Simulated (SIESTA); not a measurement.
Input of a SIESTA 5.4.2 run:

Contents of KPbO3.fdf:

```
SystemName                      KPbO3
SystemLabel                     KPbO3
NumberOfSpecies                 3
NumberOfAtoms                   5
%block ChemicalSpeciesLabel
  1  82 Pb
  2  19 K
  3   8 O
%endblock ChemicalSpeciesLabel

LatticeConstant                 1.0 Ang
%block LatticeVectors
     4.3607840000     0.0000000000     0.0000000000
     0.0000000000     4.3607840000     0.0000000000
     0.0000000000     0.0000000000     4.3607840000
%endblock LatticeVectors
AtomicCoordinatesFormat         Fractional
%block AtomicCoordinatesAndAtomicSpecies
     0.5000000000     0.5000000000     0.5000000000  1  Pb
     0.0000000000     0.0000000000     0.0000000000  2  K
     0.0000000000     0.5000000000     0.5000000000  3  O
     0.5000000000     0.0000000000     0.5000000000  3  O
     0.5000000000     0.5000000000     0.0000000000  3  O
%endblock AtomicCoordinatesAndAtomicSpecies

%block kgrid.MonkhorstPack
    6   0   0  0.0
    0   6   0  0.0
    0   0   6  0.0
%endblock kgrid.MonkhorstPack
XC.Functional                   GGA
XC.Authors                      PBEsol
PAO.BasisSize                   DZP
PAO.EnergyShift                 0.003 Ry
Mesh.Cutoff                     800 Ry
OccupationFunction              FD
ElectronicTemperature           0.05 eV
MaxSCFIterations                120
SCF.MustConverge                false
SCF.Mixer.Method                Pulay
SCF.Mixer.Weight                0.25
SCF.Mixer.History               8
SCF.DM.Tolerance                5.0e-05
SCF.H.Tolerance                 1.0e-03 eV
WriteForces                     true
Charge.Mulliken                 end
BandLinesScale                  ReciprocalLatticeVectors
%block BandLines
    1    0.000000   0.000000   0.000000  \Gamma
   11    0.000000   0.500000   0.000000  X
   11    0.500000   0.500000   0.000000  M
   15    0.000000   0.000000   0.000000  \Gamma
   18    0.500000   0.500000   0.500000  R
   15    0.000000   0.500000   0.000000  X
    1    0.500000   0.500000   0.000000  M
   11    0.500000   0.500000   0.500000  R
%endblock BandLines
%block PAO.Basis
  Pb 4
  n=6 0 2
    6.155 0.000
  n=6 1 2
    8.826 0.000
  n=5 2 2
    4.164 0.000
  n=6 2 1
    8.826
  K 5
  n=3 0 2
    3.889 0.000
  n=4 0 2
    9.500 0.000
  n=3 1 2
    4.612 0.000
  n=4 1 1
    9.500
  n=3 2 1
    7.000
%endblock PAO.Basis
```

Potentials or basis: PseudoDojo 0.4 standard (PBEsol files), DZP (energy shift 0.003 Ry; two zetas on semicore shells; d shell added on K).

Run with:

```console
$ siesta < KPbO3.fdf > KPbO3.out 2>&1
```

Estimate the band gap on the k mesh.

none (metal or under the smearing width).

What does it give for the pressure?

-1.4 GPa.

Levels at the corners of the path, in eV from the Fermi level:
```
point  band 19  band 20  band 21  band 22  band 23  band 24
    Γ    -0.46    -0.43    -0.43    -0.43     6.72     8.23
    X    -0.57    -0.52    -0.52     2.83     7.48     9.30
    M    -0.68    -0.20     0.21     4.60     7.66     7.66
    Γ    -0.46    -0.43    -0.43    -0.43     6.72     8.23
    R     0.23     0.23     0.23     6.15     6.34     6.34
    X    -0.57    -0.52    -0.52     2.83     7.48     9.30
    M    -0.68    -0.20     0.21     4.60     7.66     7.66
    R     0.23     0.23     0.23     6.15     6.34     6.34
```

Caveat: spin-orbit coupling is left out, which moves the levels of the heavy elements; the basis of atomic orbitals isn't converged, which shifts pressures, moduli and gaps; an odd number of electrons without spin polarisation forces a metal; a magnetic or distorted state may lie lower.

The PBEsol band structure behind this (5 atoms in its input) took 1.9 min of wall time on one thread of Arm Neoverse V2. The host was shared with other jobs, which can slow a run.
